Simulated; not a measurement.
# InAs(101) (P6_3mc bulk, slab 12 Å thick): what a tunnelling microscope would see

The task: relax InAs(101) (P6_3mc bulk, slab 12 Å thick) and compute the vacuum tail of its states by energy, as an STM tip samples it.

Program: an electronic-structure code. Level of theory: DFT PBE, scalar-relativistic, plane waves, PAW. These are calculated values, not measurements.

**1. The starting structure**

It takes space group Cm (No. 8, monoclinic). Conventional cell: a = 16.024 Å, b = 4.311 Å, c = 28.698 Å, α = 90.00°, β = 90.00°, γ = 90.00°. Around In (site symmetry m) lie 2 As at 2.64 to 2.65 Å. In (site symmetry m) has 3 As at 2.64 to 2.65 Å as nearest neighbours. As (site symmetry m) has 4 In at 2.64 to 2.65 Å as nearest neighbours. In (site symmetry m) is surrounded by 4 As at 2.64 to 2.65 Å. Only part of the 16 independent sites is listed.

Coordinates:

```
In As
1.0
     4.31140    0.00000    0.00000
    -2.15570    8.01199    0.00000
     0.00000    0.00000   28.69782
In As
8 8
Direct
  0.87646 0.75291 0.29619
  0.14456 0.28911 0.31538
  0.48505 0.97009 0.41130
  0.75314 0.50629 0.43049
  0.09364 0.18727 0.52642
  0.36173 0.72347 0.54561
  0.70223 0.40445 0.64153
  0.97032 0.94065 0.66072
  0.72994 0.45989 0.33928
  0.99804 0.99608 0.35847
  0.33853 0.67706 0.45439
  0.60663 0.21326 0.47358
  0.94712 0.89424 0.56951
  0.21522 0.43044 0.58870
  0.55571 0.11142 0.68462
  0.82381 0.64762 0.70381
```

Slab cut from the bulk at the bulk's listed lattice constants, lower half held.

**2. Relaxing the atoms**

Contents of input.yaml:

```yaml
crystal:
  lattice:
    - [4.3113997, 0.0, 0.0]
    - [-2.15569985, 8.01199142, 0.0]
    - [0.0, 0.0, 28.6978226372]
  atoms:
    - { symbol: In, position: [0.87645728, 0.75291454, 0.2961897182] }
    - { symbol: In, position: [0.14455548, 0.28911096, 0.3153755222] }
    - { symbol: As, position: [0.72994295, 0.4598859, 0.3392799335] }
    - { symbol: As, position: [0.99804115, 0.99608232, 0.3584657478] }
    - { symbol: In, position: [0.48504654, 0.97009307, 0.4113045629] }
    - { symbol: In, position: [0.75314474, 0.50628949, 0.4304903668] }
    - { symbol: As, position: [0.33853222, 0.67706443, 0.4543947781] }
    - { symbol: As, position: [0.60663042, 0.21326085, 0.4735805925] }
    - { symbol: In, position: [0.0936358, 0.1872716, 0.5264194075] }
    - { symbol: In, position: [0.361734, 0.72346802, 0.5456052219] }
    - { symbol: As, position: [0.94712148, 0.89424295, 0.5695096332] }
    - { symbol: As, position: [0.21521968, 0.43043937, 0.5886954371] }
    - { symbol: In, position: [0.70222507, 0.40445013, 0.6415342522] }
    - { symbol: In, position: [0.97032327, 0.94064655, 0.6607200665] }
    - { symbol: As, position: [0.55571075, 0.11142148, 0.6846244778] }
    - { symbol: As, position: [0.82380895, 0.6476179, 0.7038102818] }
basis:
  ecutwfc: 420.0
  fft_grid_basis: typed
kpoints:
  mp_grid: { grid: [6, 4, 1] }
hamiltonian:
  xc: pbe
  pseudopotentials: { kind: paw }
scf:
  occupations: { method: gaussian, width: 0.05 }
output:
  forces: true
  eigenvalues: true
efield:
  axis: 3
  dipole_correction: true
  ramp_width: 0.04
relax:
  adjacent_minimum: "off"
  f_tol: 0.04
  max_steps: 40
  constraints: [{ sites: [0, 1, 2, 3, 4, 5, 6, 7] }]
```

Run with:

```console
$ dft run input.yaml --threads 4 --pin off --max-ram 8847MiB --backend cpu --events-out ev --progress --plain --runs-dir out
```

Log:

```text
Warning: crystal.symmetry: narrowed to the stabiliser of the k-point mesh — unitary ops 2 → 1; excluded 1 operation that carries a point of the 6×4×1 mesh (shift [0, 0, 0]) off the mesh (the run samples exactly the mesh kpoints.mp_grid names, as under crystal.symmetry.detect: false, and its converged state has the mesh's symmetry, not the crystal's; ε∞, the Born charges and the force constants of a linear response (`dielectric:` by the response, `phonons.method: dfpt`) are averaged over those of the crystal's operations that the state keeps within a tolerance, where `mesh_tensors`, `unaveraged_element` or `gamma_mean_max_change_ev_ang2` stands beside them; a row that `dielectric.field_direction` solves alone is averaged likewise, with nothing beside; a Γ-centred mesh of equal divisions is mapped onto itself by every operation and keeps the whole group, as does a half-shifted one under kpoints.further_shifts: images)
Warning: RAYON_NUM_THREADS=4 ignored (pool sized by the plan → 4); use --threads N
Engine: dft, x86_64-unknown-linux-gnu
Pseudopotentials: kind: paw
Pseudopotential: In, paw, valence charge 13, recommended cutoff 420 eV (normal), In.paw
Pseudopotential: As, paw, valence charge 15, recommended cutoff 420 eV (normal), As.paw
Functional definition: PBE
  parameter kappa = 0.804
  parameter beta = 0.06672455060314922
  exchange = pbe_x(kappa = kappa, mu = beta*pi^2/3)
  correlation = pbe_c(beta = beta)
Crystal: 16 atoms, lattice volume = 991.306 Å³
Basis set: ecut = 420 eV, 19363 PW (Γ), exchange–correlation on 60×120×384 points (8 copies of the dense FFT grid, shifted against one another)
Bands: 135, of which v1, the nominal top of the filled ones, is band 112 counted from 1 (111 counted from 0)
Symmetry: 1 space group operations
k-points: 14 of 24 (time reversal used)
Non-local potential: In, projectors of the file, l = 0: 2, l = 1: 2, l = 2: 2, l = 3: 2
Non-local potential: As, projectors of the file, l = 0: 2, l = 1: 2, l = 2: 3, l = 3: 1
PAW form: soft (Blöchl's): semilocal exchange-correlation on the pseudo side does not see the compensation charge
PAW one-centre angular grid: In, 590 points (default); XC on 64 Gauss nodes
PAW one-centre angular grid: As, 590 points (default); XC on 64 Gauss nodes
Initial density: superposition of atomic densities (neutral atoms: chi_scale 0, normalization atom), corrected by the library's trained network
Initial wavefunctions: pseudopotential atomic-orbital guess
Functional: x = pbe(κ = 0.804, μ = 0.2195149727645171), c = pbe(β = 0.06672455060314922)
SCF iter   1: F=—  HF=-83630.901640 eV  |F-HF|=—  |Δ(HF+E_count)|=         —  Δρ=3.61e-3  dr2=5.76e0  ethr=1.77e-3  p=-0.243 e·Å  D=-4.43e-2 V/Å  ΔV_dip=1.27 eV  dr2_dipole=3.89e0  V_vac-E_F(+/−)=5.51/4.24 eV  ⟨swp⟩=6.1  Hψ=7533  notcnv=0  defer=121
efield: sawtooth ramp at fractional position 0.9800 (placed from the atoms, in the widest stretch of the axis that holds none; the zero of the levels goes with the place), width 0.0400; the density the first Hamiltonian is built on has a dipole p = -0.243 e·Å; the dipole correction subtracts the counter field D = -4.43e-2 V/Å, which shifts the + side's vacuum level by +1.27 eV against the − side's; the planar-averaged density in the ramp window peaks in size at 3.1e-6 e/Å³
preconditioner: auto → LDOS  [metal: Δε(μ)=0.025 eV  Ē_g=13.310 eV  σ=0.050 eV  W_gap=0.27  n_scr=170 (ndim 8)  ℏωp=14.2 eV  f_vac=0.512  D(μ)=14.22/eV (n_scr^D=66)  β→1.0]
SCF iter   2: F=—  HF=-83630.750231 eV  |F-HF|=—  |Δ(HF+E_count)|=   1.51e-1  Δρ=1.89e-3  dr2=8.14e-2  ethr=1.77e-3  p=-0.294 e·Å  D=-5.36e-2 V/Å  ΔV_dip=1.54 eV  dr2_dipole=9.24e-4  V_vac-E_F(+/−)=5.61/4.07 eV  ⟨swp⟩=1.6  Hψ=2198  notcnv=0  defer=184
SCF iter   3: F=—  HF=-83630.743637 eV  |F-HF|=—  |Δ(HF+E_count)|=   6.59e-3  Δρ=1.13e-3  dr2=4.12e-2  ethr=3.63e-5  p=-0.302 e·Å  D=-5.52e-2 V/Å  ΔV_dip=1.58 eV  dr2_dipole=9.79e-3  V_vac-E_F(+/−)=5.64/4.06 eV  ⟨swp⟩=2.0  Hψ=2790  notcnv=0  defer=215
SCF iter   4: F=—  HF=-83630.740236 eV  |F-HF|=—  |Δ(HF+E_count)|=   3.40e-3  Δρ=5.92e-4  dr2=1.82e-2  ethr=1.84e-5  p=-0.301 e·Å  D=-5.50e-2 V/Å  ΔV_dip=1.58 eV  dr2_dipole=3.61e-3  V_vac-E_F(+/−)=5.64/4.07 eV  ⟨swp⟩=2.0  Hψ=2716  notcnv=0  defer=215
SCF iter   5: F=—  HF=-83630.739076 eV  |F-HF|=—  |Δ(HF+E_count)|=   1.16e-3  Δρ=3.86e-4  dr2=6.22e-3  ethr=8.15e-6  p=-0.302 e·Å  D=-5.51e-2 V/Å  ΔV_dip=1.58 eV  dr2_dipole=1.14e-4  V_vac-E_F(+/−)=5.66/4.08 eV  ⟨swp⟩=2.0  Hψ=2859  notcnv=0  defer=215
SCF iter   6: F=—  HF=-83630.737986 eV  |F-HF|=—  |Δ(HF+E_count)|=   1.09e-3  Δρ=1.40e-4  dr2=1.19e-3  ethr=2.78e-6  p=-0.302 e·Å  D=-5.52e-2 V/Å  ΔV_dip=1.58 eV  dr2_dipole=4.80e-4  V_vac-E_F(+/−)=5.67/4.09 eV  ⟨swp⟩=2.0  Hψ=2711  notcnv=0  defer=215
SCF iter   7: F=—  HF=-83630.737898 eV  |F-HF|=—  |Δ(HF+E_count)|=   8.76e-5  Δρ=7.67e-5  dr2=2.64e-4  ethr=5.32e-7  p=-0.301 e·Å  D=-5.50e-2 V/Å  ΔV_dip=1.58 eV  dr2_dipole=1.41e-5  V_vac-E_F(+/−)=5.67/4.09 eV  ⟨swp⟩=2.0  Hψ=2585  notcnv=0  defer=215
SCF iter   8: F=—  HF=-83630.737887 eV  |F-HF|=—  |Δ(HF+E_count)|=   1.11e-5  Δρ=3.80e-5  dr2=6.32e-5  ethr=1.18e-7  p=-0.300 e·Å  D=-5.48e-2 V/Å  ΔV_dip=1.57 eV  dr2_dipole=8.86e-7  V_vac-E_F(+/−)=5.67/4.10 eV  ⟨swp⟩=2.0  Hψ=3027  notcnv=0  defer=215
SCF iter   9: F=-83630.737871 eV  HF=-83630.737884 eV  |F-HF|=1.34e-5  |Δ(HF+E_count)|=   2.78e-6  Δρ=1.85e-5  dr2=1.75e-5  ethr=1.79e-8  p=-0.300 e·Å  D=-5.47e-2 V/Å  ΔV_dip=1.57 eV  dr2_dipole=3.20e-7  V_vac-E_F(+/−)=5.67/4.10 eV  ⟨swp⟩=15.4  Hψ=9331  notcnv=0
SCF 1 converged in 9 iterations: F = -83630.737871 eV  dr2 = 1.75e-5
relax step   1: F+E_penalty+E_count = -83630.73787095 eV  Δ(F+E_penalty+E_count) = +0.000e0 eV  max|allowed force component| = 4.300e-1 eV/Å  Δτ_max = 0.0000 Å  (9 SCF iters, dr2 threshold 4.00e-5 eV, accepted)
[... 16 lines left out ...]
relax step   2: F+E_penalty+E_count = -83630.82075419 eV  Δ(F+E_penalty+E_count) = -8.288e-2 eV  max|allowed force component| = 2.139e-1 eV/Å  Δτ_max = 0.1945 Å  (10 SCF iters, dr2 threshold 1.16e-5 eV, accepted)
[... 13 lines left out ...]
relax step   3: F+E_penalty+E_count = -83630.85663669 eV  Δ(F+E_penalty+E_count) = -3.588e-2 eV  max|allowed force component| = 1.351e-1 eV/Å  Δτ_max = 0.1849 Å  (10 SCF iters, dr2 threshold 2.86e-6 eV, accepted)
[... 13 lines left out ...]
relax step   4: F+E_penalty+E_count = -83630.87112213 eV  Δ(F+E_penalty+E_count) = -1.449e-2 eV  max|allowed force component| = 1.519e-1 eV/Å  Δτ_max = 0.1939 Å  (9 SCF iters, dr2 threshold 4.52e-6 eV, accepted)
[... 8 lines left out ...]
relax step   5: F+E_penalty+E_count = -83630.87546681 eV  Δ(F+E_penalty+E_count) = -4.345e-3 eV  max|allowed force component| = 4.354e-2 eV/Å  Δτ_max = 0.0580 Å  (5 SCF iters, dr2 threshold 9.21e-6 eV, accepted)
[... 10 lines left out ...]
relax step   6: F+E_penalty+E_count = -83630.87607418 eV  Δ(F+E_penalty+E_count) = -6.074e-4 eV  max|allowed force component| = 8.042e-3 eV/Å  Δτ_max = 0.0172 Å  (7 SCF iters, accepted)
SCF converged after 7 iterations
Free energy (F): -83630.876074 eV
Harris-Foulkes:  -83630.876074 eV  (|F-HF|=2.79e-8)
Internal energy: -83630.862480 eV  (E = F + TS)
E sigma→0 (E₀):  -83630.869277 eV
Entropy (-TS):   -0.013594 eV (-0.850 meV/atom)
Fermi energy:    0.934058 eV
Dipole field:    D = -0.043177 V/Å  (p = -0.236536 e·Å, saw-weighted, corrected)
Work function:   Φ+ = 5.3495 eV   Φ− = 4.1104 eV
Levels:          The Fermi level and band energies are counted from a zero that moves with the ramp; work functions are not
--- Per-component energies (eV) ---
  E_band       = -4039.796917
  E_kinetic    = 2759.293430
  E_local      = -209284.838738  (includes V_loc(G=0)·N_el)
  E_nonlocal   = -2430.094949
  E_hartree    = 103449.467873
  E_xc         = -2350.508567
  E_vxc        = -1420.028405  (∫ρ·V_xc dr)
  E_paw        = -47916.595754  (= ΣΔE_a)
  E_vpaw       = -563.906588  (= ΣTr[D̂ρ^β])
  E_aug_tail   = 0.000274  (compensation charges beyond the density's cutoff)
  E_efield     = 0.005106  (sawtooth field / dipole correction)
  E_vefield    = 0.904117  (∫n·V_field dr)
  E_ewald      = 72142.408845
  E_smearing   = -0.013594  (= −TS)
  E_closure    = -0.000000  (closes the sum)
  Σ components = -83630.876074   (vs F -83630.876074, Δ=0.00e0)
--- Forces (eV/Å), atoms counted from 1 ---
  atom   1  In     0.00044204     0.14181134    -1.26385968
  atom   2  In    -0.00041803    -0.12263777     0.64660843
  atom   3  As     0.00030800    -0.32585896    -0.25443327
  atom   4  As     0.00014027     0.28069125     0.09626776
  atom   5  In    -0.00043067     0.19071110     0.18311125
  atom   6  In    -0.00061469    -0.22061752     0.35725194
  atom   7  As     0.00014291     0.05949352     0.05361409
  atom   8  As     0.00023569    -0.00327554     0.17883332
  atom   9  In     0.00002071    -0.00739242     0.00475868
  atom  10  In    -0.00001192     0.00407410     0.00407670
  atom  11  As     0.00002431     0.00495860    -0.00804155
  atom  12  As    -0.00040775    -0.00094787    -0.00400066
  atom  13  In     0.00041717     0.00280254     0.00454342
  atom  14  In     0.00004007     0.00668355     0.00257370
  atom  15  As     0.00006572    -0.00597748    -0.00293458
  atom  16  As     0.00004716    -0.00455041     0.00158726
  max |Σ_I F_I| component: 4.32e-5 eV/Å
--- Band table (eV; the first three rows and the last of 14) ---
  k-point 0: bands = ["-34.5220", "-34.5184", "-34.4729", "-34.4597", "-34.4530", "-34.3640", "-34.3599", "-34.3492", "-34.3463", "-34.3442", "-34.3415", "-34.3401", "-34.3379", "-34.3092", "-34.3037", "-34.1353", "-34.1304", "-34.1228", "-34.1155", "-34.1142", "-34.1136", "-34.1080", "-34.1019", "-34.0853", "-34.0822", "-33.9790", "-33.9585", "-33.9395", "-33.9322", "-33.9276", "-33.9188", "-33.9120", "-33.9111", "-33.9018", "-33.8832", "-33.8829", "-33.8766", "-33.8679", "-33.8380", "-33.8371", "-14.0851", "-14.0502", "-14.0233", "-13.9514", "-13.9147", "-13.8021", "-13.7666", "-13.7228", "-13.6777", "-13.6664", "-13.6645", "-13.6060", "-13.5958", "-13.5920", "-13.5769", "-13.4717", "-13.4536", "-13.3863", "-13.3741", "-13.3618", "-13.3593", "-13.3484", "-13.3041", "-13.2971", "-13.2845", "-13.2832", "-13.2785", "-13.2757", "-13.2588", "-13.1929", "-13.1406", "-13.1134", "-13.0695", "-13.0494", "-13.0090", "-13.0058", "-12.9758", "-12.9614", "-12.9443", "-12.9352", "-10.7839", "-10.2677", "-9.7946", "-9.6579", "-9.4081", "-9.1695", "-9.0245", "-8.4591", "-4.8783", "-4.7243", "-4.5298", "-4.3525", "-4.0229", "-3.3162", "-1.9949", "-1.7188", "-1.4756", "-0.9796", "-0.9530", "-0.8594", "-0.7556", "-0.5871", "-0.4561", "-0.3584", "-0.2267", "-0.0185", "0.0905", "0.2322", "0.3764", "0.6248", "0.7652", "0.7671", "1.2477", "1.7692", "1.9826", "2.1308", "2.2797", "2.5600", "2.6042", "2.8694", "3.2049", "3.9332", "4.0953", "4.4222", "4.4956", "4.5268", "4.7668", "4.8759", "4.9798", "5.0865", "5.1477", "5.6143", "5.7133", "5.8057", "5.8324"]
[... 3 lines left out ...]
--- Relaxed structure (6 steps of the walk, 6 accepted, 0 SCFs on fresh bases) ---
  F+E_penalty+E_count = -83630.87607418 eV   max|allowed force component| = 8.042e-3 eV/Å
  atoms:
    - { symbol: In, position: [0.87645727, 0.75291454, 0.2961897182] }
    - { symbol: In, position: [0.14455548, 0.28911096, 0.3153755222] }
    - { symbol: As, position: [0.7299429499999999, 0.4598859, 0.33927993349999996] }
    - { symbol: As, position: [0.99804116, 0.99608232, 0.3584657478] }
    - { symbol: In, position: [0.485046535, 0.97009307, 0.41130456289999995] }
    - { symbol: In, position: [0.753144745, 0.50628949, 0.4304903668] }
    - { symbol: As, position: [0.33853221499999997, 0.67706443, 0.45439477809999995] }
    - { symbol: As, position: [0.606630425, 0.21326085, 0.4735805925] }
    - { symbol: In, position: [0.09431786607642746, 0.1886606351510231, 0.5284035641178817] }
    - { symbol: In, position: [0.36076115979132645, 0.7217240148128109, 0.5483595596666363] }
    - { symbol: As, position: [0.9476999027016517, 0.8957246947091869, 0.5723735982549626] }
    - { symbol: As, position: [0.21457848581906738, 0.42893704705583663, 0.5912073406739509] }
    - { symbol: In, position: [0.7035033648125079, 0.40684050826630735, 0.6468231690952334] }
    - { symbol: In, position: [0.950523900493244, 0.8994905748696781, 0.6687250433443914] }
    - { symbol: As, position: [0.5454219699598264, 0.08936137380471358, 0.6760653075023566] }
    - { symbol: As, position: [0.8107265801817595, 0.6205635892391423, 0.7164789984829744] }
```

Run time: 4.1 min. Hardware: 4 threads of Intel Xeon Platinum 8375C at 2.90GHz (Ice Lake), shared host; peak memory 3.4 GiB.

Relaxation path:

```csv
step,E - E(step 1) (eV/cell),largest force component (eV/Å)
1,0.0000,0.4300
2,-0.0829,0.2139
3,-0.1188,0.1351
4,-0.1333,0.1519
5,-0.1376,0.0435
6,-0.1382,0.0080
```

Step 1 is the start.

A dipole layer in the vacuum cancels the field that periodic copies would set up if the slab's two faces differ.

Atoms 1, 2, 3, 4, 5, 6, 7, 8 (counted from 1; the input counts from 0) are held at their places.

This gives work function 5.35 eV (top face), 4.11 eV (bottom face); dipole along +c -0.237 e·Å per cell.

(Part 1 of 2 ends here.)
